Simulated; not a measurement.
# NiPt: compression at zero temperature, part 3 of 3

A pressure series on NiPt (-2 to 5 GPa): equation of state, axes and gap.

DFT PBEsol, scalar-relativistic, plane waves, PAW. Earlier steps stand in the parts before.

### Step 4. 5 GPa

input.yaml

```yaml
crystal:
  lattice:
    - [2.6642752867, 0.0, 0.0]
    - [0.0, 2.6642752867, 0.0]
    - [0.0, 0.0, 3.5481701862]
  atoms:
    - { symbol: Ni, position: [0.5, 0.5, 0.5], spin: 0.75 }
    - { symbol: Pt, position: [0.0, 0.0, 0.0], spin: 0.36 }
basis:
  ecutwfc: 420
kpoints:
  mp_grid: { grid: [16, 16, 12] }
hamiltonian:
  xc: pbesol
scf:
  occupations: { method: gaussian, width: 0.1 }
output:
  forces: true
  stress: true
  eigenvalues: true
  populations: true
magnetization:
  spin_polarized: true
relax:
  adjacent_minimum: "off"
  f_tol: 0.008
  max_steps: 50
  cell: { stress_tol: 0.08, p_target: 5.0 }
```

Standard output:

```text
Warning: RAYON_NUM_THREADS=1 ignored (pool sized by the plan → 1); use --threads N
Engine: dft, x86_64-unknown-linux-gnu
Pseudopotentials: kind: paw
Pseudopotential: Ni, paw, valence charge 18, recommended cutoff 420 eV (normal), Ni.paw
Pseudopotential: Pt, paw, valence charge 18, recommended cutoff 420 eV (normal), Pt.paw
Functional definition: PBEsol
  exchange = pbesol_x
  correlation = pbesol_c
Crystal: 2 atoms, lattice volume = 25.186 Å³
Basis set: ecut = 420 eV, 503 PW (Γ), exchange–correlation on 36×36×48 points (8 copies of the dense FFT grid, shifted against one another)
Bands: 23, of which v1, the nominal top of the filled ones, is band 18 counted from 1 (17 counted from 0)
Symmetry: 16 space group operations
Space group: P4/mmm (ITA 123), of the structure as read, at distance tolerance 2.9e-5 Å
Magnetic group: BNS 123.339 (UNI 999), of the structure as read, at distance tolerance 2.9e-5 Å
k-points: 315 of 3072
Non-local potential: Ni, projectors of the file, l = 0: 3, l = 1: 2, l = 2: 3, l = 3: 1
Non-local potential: Pt, projectors of the file, l = 0: 3, l = 1: 2, l = 2: 2, l = 3: 1
PAW form: soft (Blöchl's): semilocal exchange-correlation on the pseudo side does not see the compensation charge
PAW frozen core: Ni, regenerated for the run's functional, and the local potential with it (the file was generated under x = pbe(κ = 0.804, μ = 0.2195149727645171), c = pbe(β = 0.06672455060314922))
PAW frozen core: Pt, regenerated for the run's functional, and the local potential with it (the file was generated under x = pbe(κ = 0.804, μ = 0.2195149727645171), c = pbe(β = 0.06672455060314922))
PAW one-centre angular grid: Ni, 590 points (default); XC on 64 Gauss nodes
PAW one-centre angular grid: Pt, 590 points (default); XC on 64 Gauss nodes
Initial density: superposition of atomic densities (chi_scale 0.1, normalization cell)
Starting moments: Σ|m| = 1.11 μB on 2 of 2 sites
Initial wavefunctions: pseudopotential atomic-orbital guess
Functional: x = pbesol(κ = 0.804, μ = 0.12345679012345678), c = pbesol(β = 0.046)
SCF iter   1: F=—  HF=-18188.045322 eV  |F-HF|=—  |Δ(HF+E_count)|=         —  Δρ=5.10e-2 (↑4.42e-2 ↓5.10e-2)  dr2=2.46e0  dr2_m=4.73e-2  M=1.048 μB ∫|m|=1.074 μB  β_m=0.30  ethr=3.10e-3  ⟨swp⟩=4.8  Hψ=53574  notcnv=0
Mixer restart at iter 1: flushing history
preconditioner: auto → none  [metal: Δε(μ)=0.000 eV  Ē_g=10.404 eV  σ=0.100 eV  W_gap=0.00  n_scr=6 (ndim 8)  ℏωp=33.1 eV  f_vac=0.000  D(μ)=3.62/eV (n_scr^D=56)  sad-step TF]
SCF iter   2: F=—  HF=-18188.232331 eV  |F-HF|=—  |Δ(HF+E_count)|=   1.87e-1  Δρ=3.76e-2 (↑3.69e-2 ↓3.76e-2)  dr2=1.78e0  dr2_m=1.49e-2  M=1.021 μB ∫|m|=1.056 μB  β_m=0.52  ethr=3.10e-3  ⟨swp⟩=2.0  Hψ=22164  notcnv=0  defer=287
SCF iter   3: F=—  HF=-18189.688238 eV  |F-HF|=—  |Δ(HF+E_count)|=    1.46e0  Δρ=8.29e-2 (↑6.05e-2 ↓8.29e-2)  dr2=4.14e0  dr2_m=3.46e-2  M=1.081 μB ∫|m|=1.138 μB  β_m=0.43  ethr=3.10e-3  ⟨swp⟩=3.6  Hψ=30802  notcnv=0  defer=290  recentre
SCF iter   4: F=—  HF=-18188.898879 eV  |F-HF|=—  |Δ(HF+E_count)|=   7.89e-1  Δρ=1.01e-2 (↑8.88e-3 ↓1.01e-2)  dr2=5.98e-2  dr2_m=1.47e-3  M=1.008 μB ∫|m|=1.071 μB  β_m=0.59  ethr=3.10e-3  ⟨swp⟩=2.6  Hψ=27038  notcnv=0  defer=294
SCF iter   5: F=—  HF=-18188.946454 eV  |F-HF|=—  |Δ(HF+E_count)|=         —  Δρ=8.70e-3 (↑1.30e-3 ↓8.70e-3)  dr2=1.79e-2  dr2_m=3.79e-3  M=0.980 μB ∫|m|=1.050 μB  β_m=0.59  ethr=1.66e-4  ⟨swp⟩=2.0  Hψ=22093  notcnv=0  defer=300
Mixer restart at iter 5: flushing history
SCF iter   6: F=—  HF=-18188.974616 eV  |F-HF|=—  |Δ(HF+E_count)|=   2.82e-2  Δρ=1.13e-2 (↑6.36e-3 ↓1.13e-2)  dr2=5.89e-2  dr2_m=1.91e-3  M=1.026 μB ∫|m|=1.100 μB  β_m=0.36  ethr=4.97e-5  ⟨swp⟩=2.0  Hψ=27565  notcnv=0  defer=302  recentre
SCF iter   7: F=—  HF=-18188.957563 eV  |F-HF|=—  |Δ(HF+E_count)|=   1.71e-2  Δρ=6.65e-3 (↑8.59e-4 ↓6.65e-3)  dr2=8.00e-3  dr2_m=2.87e-3  M=0.972 μB ∫|m|=1.044 μB  β_m=0.13  ethr=4.97e-5  ⟨swp⟩=2.5  Hψ=30554  notcnv=0  defer=310
SCF iter   8: F=—  HF=-18188.961350 eV  |F-HF|=—  |Δ(HF+E_count)|=   3.79e-3  Δρ=1.59e-3 (↑1.59e-3 ↓1.17e-3)  dr2=9.52e-5  dr2_m=3.74e-4  M=0.984 μB ∫|m|=1.056 μB  β_m=0.41  ethr=2.22e-5  ⟨swp⟩=2.0  Hψ=18412  notcnv=0  defer=307
SCF iter   9: F=—  HF=-18188.964562 eV  |F-HF|=—  |Δ(HF+E_count)|=   3.21e-3  Δρ=6.69e-4 (↑6.40e-4 ↓6.69e-4)  dr2=1.79e-5  dr2_m=9.25e-5  M=0.952 μB ∫|m|=1.025 μB  β_m=0.44  ethr=2.64e-7  ⟨swp⟩=2.4  Hψ=26579  notcnv=0  defer=300
SCF iter  10: F=—  HF=-18188.964647 eV  |F-HF|=—  |Δ(HF+E_count)|=   8.49e-5  Δρ=3.46e-4 (↑1.36e-4 ↓3.46e-4)  dr2=1.19e-5  dr2_m=1.07e-5  M=0.955 μB ∫|m|=1.027 μB  β_m=0.61  ethr=4.97e-8  ⟨swp⟩=2.0  Hψ=26375  notcnv=0  defer=301
SCF iter  11: F=—  HF=-18188.964659 eV  |F-HF|=—  |Δ(HF+E_count)|=   1.17e-5  Δρ=2.20e-4 (↑4.04e-5 ↓2.20e-4)  dr2=8.49e-6  dr2_m=3.04e-6  M=0.953 μB ∫|m|=1.025 μB  β_m=0.70  ethr=3.31e-8  ⟨swp⟩=1.7  Hψ=17134  notcnv=0  defer=301
SCF iter  12: F=—  HF=-18188.964668 eV  |F-HF|=—  |Δ(HF+E_count)|=   9.27e-6  Δρ=4.81e-5 (↑1.20e-5 ↓4.81e-5)  dr2=3.06e-7  dr2_m=1.71e-7  M=0.952 μB ∫|m|=1.024 μB  β_m=0.84  ethr=2.36e-8  ⟨swp⟩=2.0  Hψ=18885  notcnv=0  defer=301
SCF iter  13: F=—  HF=-18188.964668 eV  |F-HF|=—  |Δ(HF+E_count)|=   9.25e-8  Δρ=2.21e-5 (↑4.46e-6 ↓2.21e-5)  dr2=8.76e-8  dr2_m=3.51e-8  M=0.952 μB ∫|m|=1.024 μB  β_m=0.82  ethr=8.51e-10  ⟨swp⟩=2.1  Hψ=18374  notcnv=0  defer=301
SCF iter  14: F=—  HF=-18188.964668 eV  |F-HF|=—  |Δ(HF+E_count)|=   5.22e-9  Δρ=1.66e-6 (↑1.36e-6 ↓1.66e-6)  dr2=1.54e-9  dr2_m=3.54e-11  M=0.952 μB ∫|m|=1.024 μB  β_m=0.71  ethr=2.43e-10  ⟨swp⟩=1.8  Hψ=16924  notcnv=0  defer=301
SCF iter  15: F=-18188.964668 eV  HF=-18188.964668 eV  |F-HF|=5.04e-9  |Δ(HF+E_count)|=  1.60e-10  Δρ=4.20e-6 (↑8.80e-7 ↓4.20e-6)  dr2=5.56e-9  dr2_m=9.07e-10  M=0.952 μB ∫|m|=1.024 μB  ethr=4.27e-12  ⟨swp⟩=4.2  Hψ=45313  notcnv=0
SCF 1 converged in 15 iterations: F = -18188.964668 eV  dr2 = 5.56e-9
relax step   1: F+E_penalty+E_count = -18188.96466822 eV  Δ(F+E_penalty+E_count) = +0.000e0 eV  max|allowed force component| = 1.199e-28 eV/Å  Δτ_max = 0.0000 Å  P = +5.096 GPa  Ω = 25.186 Å³  (15 SCF iters, dr2 threshold 1.00e-7 eV, accepted)
Crystal: 2 atoms, lattice volume = 25.198 Å³
Initial density: handed on by an earlier stage of this run
Starting moments: Σ|m| = 1.11 μB on 2 of 2 sites; this step starts from the density that it was given
Initial wavefunctions: those handed on with the density
iter 1 solved again at ethr=8.32e-9 eV; its pass at ethr=3.10e-3 eV (dr2=3.00e-6 eV) is discarded
SCF iter   1: F=—  HF=-18188.965047 eV  |F-HF|=—  |Δ(HF+E_count)|=         —  Δρ=7.16e-5 (↑7.16e-5 ↓6.70e-5)  dr2=1.48e-6  dr2_m=2.31e-7  M=0.953 μB ∫|m|=1.025 μB  β_m=0.65  ethr=8.32e-9  ⟨swp⟩=3.3  Hψ=75944  notcnv=0
preconditioner: auto → none  [metal: Δε(μ)=0.002 eV  Ē_g=10.714 eV  σ=0.100 eV  W_gap=0.01  n_scr=2 (ndim 8)  ℏωp=33.1 eV  f_vac=0.000  D(μ)=3.13/eV (n_scr^D=40)]
SCF iter   2: F=—  HF=-18188.965047 eV  |F-HF|=—  |Δ(HF+E_count)|=   1.56e-7  Δρ=7.23e-5 (↑5.28e-5 ↓7.23e-5)  dr2=2.08e-6  dr2_m=5.74e-8  M=0.953 μB ∫|m|=1.025 μB  β_m=0.30  ethr=4.12e-9  ⟨swp⟩=2.0  Hψ=25692  notcnv=0
SCF iter   3: F=—  HF=-18188.965047 eV  |F-HF|=—  |Δ(HF+E_count)|=   4.94e-7  Δρ=2.77e-5 (↑2.62e-5 ↓2.77e-5)  dr2=8.58e-8  dr2_m=6.51e-8  M=0.953 μB ∫|m|=1.025 μB  β_m=0.39  ethr=4.12e-9  ⟨swp⟩=2.1  Hψ=23432  notcnv=0
SCF iter   4: F=—  HF=-18188.965047 eV  |F-HF|=—  |Δ(HF+E_count)|=   1.69e-7  Δρ=1.59e-5 (↑8.82e-6 ↓1.59e-5)  dr2=1.43e-8  dr2_m=2.87e-8  M=0.953 μB ∫|m|=1.025 μB  β_m=0.54  ethr=2.38e-10  ⟨swp⟩=1.3  Hψ=16558  notcnv=0
SCF iter   5: F=—  HF=-18188.965047 eV  |F-HF|=—  |Δ(HF+E_count)|=   1.09e-7  Δρ=1.17e-5 (↑3.45e-6 ↓1.17e-5)  dr2=1.35e-8  dr2_m=1.24e-8  M=0.953 μB ∫|m|=1.025 μB  β_m=0.77  ethr=3.98e-11  ⟨swp⟩=2.3  Hψ=21938  notcnv=0
iter 6 did not close the SCF: its close was put off for a magnetic moment that had not settled (scf_convergence_deferred on its scf_iter line)
SCF iter   6: F=-18188.965047 eV  HF=-18188.965047 eV  |F-HF|=2.76e-8  |Δ(HF+E_count)|=   4.32e-8  Δρ=1.03e-5 (↑2.25e-6 ↓1.03e-5)  dr2=3.02e-8  dr2_m=6.28e-9  M=0.953 μB ∫|m|=1.025 μB  β_m=0.89  ethr=3.76e-11  ⟨swp⟩=2.0  Hψ=47392  notcnv=0
SCF iter   7: F=-18188.965047 eV  HF=-18188.965047 eV  |F-HF|=5.16e-9  |Δ(HF+E_count)|=   1.10e-9  Δρ=3.96e-6 (↑2.24e-6 ↓3.96e-6)  dr2=6.05e-9  dr2_m=2.00e-10  M=0.953 μB ∫|m|=1.025 μB  ethr=3.76e-11  ⟨swp⟩=2.0  Hψ=43000  notcnv=0
SCF 2 converged in 7 iterations: F = -18188.965047 eV  dr2 = 6.05e-9
relax step   2: F+E_penalty+E_count = -18188.96504711 eV  Δ(F+E_penalty+E_count) = -3.789e-4 eV  max|allowed force component| = 1.381e-29 eV/Å  Δτ_max = 0.0000 Å  P = +4.953 GPa  Ω = 25.198 Å³  energy of the carried Pulay correction = -5.324e-6 eV  (7 SCF iters, dr2 threshold 6.63e-8 eV, accepted)
Crystal: 2 atoms, lattice volume = 25.195 Å³
iter 1 solved again at ethr=1.05e-9 eV; its pass at ethr=3.10e-3 eV (dr2=3.76e-7 eV) is discarded
SCF iter   1: F=—  HF=-18188.964960 eV  |F-HF|=—  |Δ(HF+E_count)|=         —  Δρ=3.83e-5 (↑3.83e-5 ↓3.13e-5)  dr2=1.90e-7  dr2_m=1.78e-7  M=0.953 μB ∫|m|=1.025 μB  β_m=0.65  ethr=1.05e-9  ⟨swp⟩=3.0  Hψ=76489  notcnv=0
preconditioner: auto → none  [metal: Δε(μ)=0.002 eV  Ē_g=10.715 eV  σ=0.100 eV  W_gap=0.01  n_scr=2 (ndim 8)  ℏωp=33.1 eV  f_vac=0.000  D(μ)=3.13/eV (n_scr^D=40)]
SCF iter   2: F=—  HF=-18188.964960 eV  |F-HF|=—  |Δ(HF+E_count)|=   3.24e-8  Δρ=2.70e-5 (↑1.20e-5 ↓2.70e-5)  dr2=6.41e-8  dr2_m=7.01e-8  M=0.953 μB ∫|m|=1.025 μB  β_m=0.59  ethr=5.26e-10  ⟨swp⟩=2.0  Hψ=20891  notcnv=0
SCF iter   3: F=—  HF=-18188.964960 eV  |F-HF|=—  |Δ(HF+E_count)|=   4.63e-8  Δρ=2.12e-5 (↑2.12e-5 ↓6.86e-6)  dr2=3.50e-8  dr2_m=4.00e-8  M=0.953 μB ∫|m|=1.025 μB  β_m=0.68  ethr=1.78e-10  ⟨swp⟩=2.0  Hψ=25936  notcnv=0
SCF iter   4: F=—  HF=-18188.964960 eV  |F-HF|=—  |Δ(HF+E_count)|=   3.67e-8  Δρ=2.12e-5 (↑7.60e-6 ↓2.12e-5)  dr2=1.38e-7  dr2_m=1.33e-8  M=0.953 μB ∫|m|=1.024 μB  β_m=0.55  ethr=9.71e-11  ⟨swp⟩=2.0  Hψ=26008  notcnv=0
SCF iter   5: F=—  HF=-18188.964960 eV  |F-HF|=—  |Δ(HF+E_count)|=   1.28e-8  Δρ=5.09e-6 (↑2.90e-6 ↓5.09e-6)  dr2=2.90e-9  dr2_m=1.89e-9  M=0.953 μB ∫|m|=1.024 μB  β_m=0.74  ethr=9.71e-11  ⟨swp⟩=2.0  Hψ=25665  notcnv=0
SCF iter   6: F=-18188.964960 eV  HF=-18188.964960 eV  |F-HF|=3.63e-9  |Δ(HF+E_count)|=   2.66e-9  Δρ=4.01e-6 (↑1.47e-6 ↓4.01e-6)  dr2=4.01e-9  dr2_m=1.28e-9  M=0.953 μB ∫|m|=1.024 μB  ethr=8.05e-12  ⟨swp⟩=2.0  Hψ=44082  notcnv=0
SCF 3 converged in 6 iterations: F = -18188.964960 eV  dr2 = 4.01e-9
relax step   3: F+E_penalty+E_count = -18188.96496040 eV  Δ(F+E_penalty+E_count) = +8.671e-5 eV  max|allowed force component| = 1.381e-30 eV/Å  Δτ_max = 0.0000 Å  P = +4.978 GPa  Ω = 25.195 Å³  energy of the carried Pulay correction = -4.360e-6 eV  (6 SCF iters, dr2 threshold 2.04e-8 eV, accepted)
Initial wavefunctions: pseudopotential atomic-orbital guess (no wavefunctions were taken with the density)
iter 1 solved again at ethr=1.02e-8 eV; its pass at ethr=3.10e-3 eV (dr2=3.66e-6 eV) is discarded
SCF iter   1: F=—  HF=-18188.964966 eV  |F-HF|=—  |Δ(HF+E_count)|=         —  Δρ=1.92e-6 (↑1.39e-6 ↓1.92e-6)  dr2=6.78e-10  dr2_m=2.84e-10  M=0.953 μB ∫|m|=1.024 μB  β_m=0.65  ethr=1.02e-8  ⟨swp⟩=3.3  Hψ=100273  notcnv=0
SCF iter   2: F=—  HF=-18188.964966 eV  |F-HF|=—  |Δ(HF+E_count)|=   1.28e-8  Δρ=2.65e-6 (↑2.65e-6 ↓6.67e-7)  dr2=1.16e-9  dr2_m=4.47e-10  M=0.953 μB ∫|m|=1.024 μB  β_m=0.30  ethr=1.88e-12  ⟨swp⟩=3.0  Hψ=32905  notcnv=0
SCF iter   3: F=—  HF=-18188.964966 eV  |F-HF|=—  |Δ(HF+E_count)|=  3.46e-10  Δρ=1.50e-6 (↑1.50e-6 ↓1.49e-6)  dr2=3.76e-11  dr2_m=4.75e-10  M=0.953 μB ∫|m|=1.024 μB  β_m=0.65  ethr=1.88e-12  ⟨swp⟩=2.2  Hψ=24122  notcnv=0
SCF iter   4: F=—  HF=-18188.964966 eV  |F-HF|=—  |Δ(HF+E_count)|=  7.28e-12  Δρ=8.84e-7 (↑7.84e-7 ↓8.84e-7)  dr2=5.04e-12  dr2_m=1.56e-10  M=0.953 μB ∫|m|=1.024 μB  β_m=0.82  ethr=1.00e-12  ⟨swp⟩=1.0  Hψ=14490  notcnv=0
SCF iter   5: F=—  HF=-18188.964966 eV  |F-HF|=—  |Δ(HF+E_count)|=  3.64e-12  Δρ=4.12e-7 (↑4.12e-7 ↓2.89e-7)  dr2=1.43e-11  dr2_m=2.57e-11  M=0.953 μB ∫|m|=1.024 μB  β_m=0.72  ethr=1.00e-12  ⟨swp⟩=1.0  Hψ=14493  notcnv=0
SCF iter   6: F=-18188.964966 eV  HF=-18188.964966 eV  |F-HF|=3.27e-11  |Δ(HF+E_count)|=    0.00e0  Δρ=4.13e-7 (↑1.08e-7 ↓4.13e-7)  dr2=4.12e-11  dr2_m=1.19e-11  M=0.953 μB ∫|m|=1.024 μB  ethr=1.00e-12  ⟨swp⟩=2.2  Hψ=43065  notcnv=0
SCF 4 converged in 6 iterations: F = -18188.964966 eV  dr2 = 4.12e-11
relax step   4: F+E_penalty+E_count = -18188.96496555 eV  Δ(F+E_penalty+E_count) = -5.154e-6 eV  max|allowed force component| = 6.212e-30 eV/Å  Δτ_max = 0.0000 Å  P = +4.977 GPa  Ω = 25.195 Å³  stress off target by 3.35e-2 GPa  SCF on the basis re-selected at this cell (its energy is not comparable with the rows above)  (6 SCF iters)
basis re-selected at this cell: Δ(F+E_penalty+E_count) = -5.154e-6 eV, ΔP = -0.000 GPa vs the last step (what re-selecting the basis moved, of the pressure what is left beyond the Pulay correction that the steps carried, after the strain that the cell walked since its last selection, with what the two solves' SCF thresholds leave and, on support functions, any second-order correction that the steps lacked; it is no measure of the basis error at this ecutwfc). This SCF's stress stands 3.35e-2 GPa from its target on what of the cell is left free (relax.cell.stress_tol is 8.00e-2 GPa) and its largest allowed force component is 6.21e-30 eV/Å (relax.f_tol is 8.00e-3 eV/Å): within both
SCF converged after 6 iterations
Magnetization: 0.9526 μB (18.4763 up, 17.5237 down)
Absolute magnetization: 1.0249 μB (∫|ρ↑−ρ↓|, with the PAW one-centre terms)
Spin contamination: 0.0080 ħ² per cell (⟨S²⟩ above its minimum at these occupations)
Per-site moments (μB) at R_I (Å): [(0.6626028044065281, 1.067390019342786), (0.3175113488111254, 1.067390019342786)]
Free energy (F): -18188.964966 eV
Harris-Foulkes:  -18188.964966 eV  (|F-HF|=3.27e-11)
Internal energy: -18188.949296 eV  (E = F + TS)
E sigma→0 (E₀):  -18188.957131 eV
Entropy (-TS):   -0.015669 eV (-7.835 meV/atom)
Fermi energy:    21.849025 eV
--- Per-component energies (eV) ---
  E_band       = -375.638959
  E_kinetic    = 922.370479
  E_local      = -4897.795218  (includes V_loc(G=0)·N_el)
  E_nonlocal   = 841.076210
  E_hartree    = 1994.362737
  E_xc         = -345.783337
  E_vxc        = -413.014861  (∫ρ·V_xc dr)
  E_paw        = -10912.612880  (= ΣΔE_a)
  E_vpaw       = -817.001440  (= ΣTr[D̂ρ^β])
  E_aug_tail   = 0.000661  (compensation charges beyond the density's cutoff)
  E_ewald      = -5791.052219
  E_core_change = 0.484270  (= ΣΔE_core)
  E_smearing   = -0.015669  (= −TS)
  E_closure    = 0.000000  (closes the sum)
  Σ components = -18188.964966   (vs F -18188.964966, Δ=0.00e0)
--- Forces (eV/Å), atoms counted from 1 ---
  atom   1  Ni    -0.00000000     0.00000000     0.00000000
  atom   2  Pt    -0.00000000     0.00000000     0.00000000
  max |Σ_I F_I| component: 1.28e-29 eV/Å
--- Stress (GPa, compression-positive) ---
        4.982818       0.000000       0.000000
        0.000000       4.982818      -0.000000
        0.000000      -0.000000       4.966451
  P = ⅓ Tr σ = 4.9774 GPa (49.774 kbar)
--- Band table (eV; the first three rows and the last of 630) ---
  k-point 0 ↑: bands = ["-81.3820", "-76.9079", "-41.9826", "-41.8633", "-41.8633", "-31.0603", "-30.9567", "-30.9567", "11.6901", "15.3420", "15.4005", "18.5987", "18.5987", "19.5233", "20.1558", "20.7249", "21.6919", "21.8255", "21.8255", "24.6947", "33.0036", "33.8025", "33.8025"]
  k-point 1 ↑: bands = ["-81.3820", "-76.9079", "-41.9826", "-41.8632", "-41.8632", "-31.0616", "-30.9567", "-30.9567", "11.7859", "15.3671", "15.4408", "18.6327", "18.6327", "19.4824", "20.1768", "20.6852", "21.6673", "21.7323", "21.7323", "24.2301", "33.5728", "34.0082", "34.0082"]
  k-point 2 ↑: bands = ["-81.3820", "-76.9079", "-41.9825", "-41.8632", "-41.8632", "-31.0648", "-30.9568", "-30.9568", "12.0650", "15.4378", "15.5536", "18.7346", "18.7346", "19.3683", "20.2379", "20.5713", "21.4746", "21.4746", "21.5964", "23.1329", "34.5997", "34.5997", "34.9573"]
  k-point 314 ↓: bands = ["-80.5594", "-76.6800", "-41.1511", "-41.1355", "-41.1355", "-31.0813", "-31.0813", "-30.7603", "15.4555", "16.7957", "16.7957", "18.9196", "19.4848", "19.4848", "20.5941", "20.8902", "21.8184", "22.9941", "29.4078", "29.4207", "29.4207", "30.8409", "31.2707"]
--- Relaxed structure (3 steps of the walk, 3 accepted, 1 SCFs on fresh bases) ---
  F+E_penalty+E_count = -18188.96496555 eV   max|allowed force component| = 6.212e-30 eV/Å   (the final SCF, on the basis selected at the relaxed cell)
  cell:  # Å, volume = 25.1952 Å³
    - [2.665763318414157, -1.312884840518946e-34, -7.015728366523118e-34]
    - [-1.312884840518946e-34, 2.665763318414157, -8.752565603459639e-35]
    - [-9.306827121932188e-34, -1.165630011357456e-34, 3.5454701790409846]
  atoms:
    - { symbol: Ni, position: [0.5, 0.5, 0.5000000000000001] }
    - { symbol: Pt, position: [-6.309246383311697e-36, 1.9766030627438048e-36, 1.59022047642811e-37] }
--- Löwdin populations: 2 sites ---
  site symbol       q [e]    m [muB]
     0     Ni     17.6454     0.6382
     1     Pt     17.9783     0.3442
  spilling = 0.010453 (of n_electrons = 36.000000)
```

It took 2 min on 1 thread of an x86-64 CPU, shared host; peak memory 0.62 GiB.

The steps of the relaxation:

```
step  E - E(step 1) (eV/cell)  largest force component (eV/Å)  pressure (GPa)  volume (Å³)
   1                   0.0000                          0.0000            5.10        25.19
   2                  -0.0004                          0.0000            4.95        25.20
   3                  -0.0003                          0.0000            4.98        25.20
   4                  -0.0003                          0.0000            4.98        25.20
```

Step 1 is the start. Step 4 repeats the geometry before it on a plane-wave basis chosen anew for that cell, so its energy need not be comparable with the rows above.

«Before» is this run's own start.

|  | before | after | change |
| --- | --- | --- | --- |
| a (Å) | 2.664 | 2.666 | +0.1 % |
| b (Å) | 2.664 | 2.666 | +0.1 % |
| c (Å) | 3.548 | 3.545 | -0.1 % |
| volume (Å³/atom) | 12.59 | 12.60 | 0.0 % |
| shortest distance (Å) | 2.588 | 2.588 | 0.0 % |
| space group (0.01 Å) | P4/mmm | P4/mmm | same |

The run keeps the 16 symmetry operations of the start, so it could not have lowered the symmetry.

Site by site:

```csv
atom,moment in the atom's sphere (μB),Löwdin electrons
Ni1,0.66,17.65
Pt2,0.32,17.98
```

The Löwdin counts miss 0.38 of the 36 electrons, which the atomic orbitals do not span, so they are no charges.

### Step 5. The series

```
P (GPa)  V (Å³/atom)   V/V0  a (Å)  b (Å)  c (Å)  ΔH (eV/atom)  moment (μB/cell)
     -2        12.95  1.008  2.686  2.686  3.589        -0.161              1.02
      0        12.84  1.000  2.680  2.680  3.575         0.000              1.00
      2        12.74  0.992  2.675  2.675  3.562         0.160              0.98
      5        12.60  0.981  2.666  2.666  3.545         0.397              0.95
```

ΔH is E + PV over the energy at zero pressure; a, b and c are the vectors of the computed cell. 

### Step 6. Results

This closing draws on all 3 parts.

```
       quantity                        value
volume at 5 GPa  12.60 Å³/atom, V/V0 = 0.981
```

**Reading.** At 5 GPa the crystal has lost 1.9 % of its volume. Other structures may take over in this range; these runs cannot find them. The runs treat Pt without spin-orbit coupling.
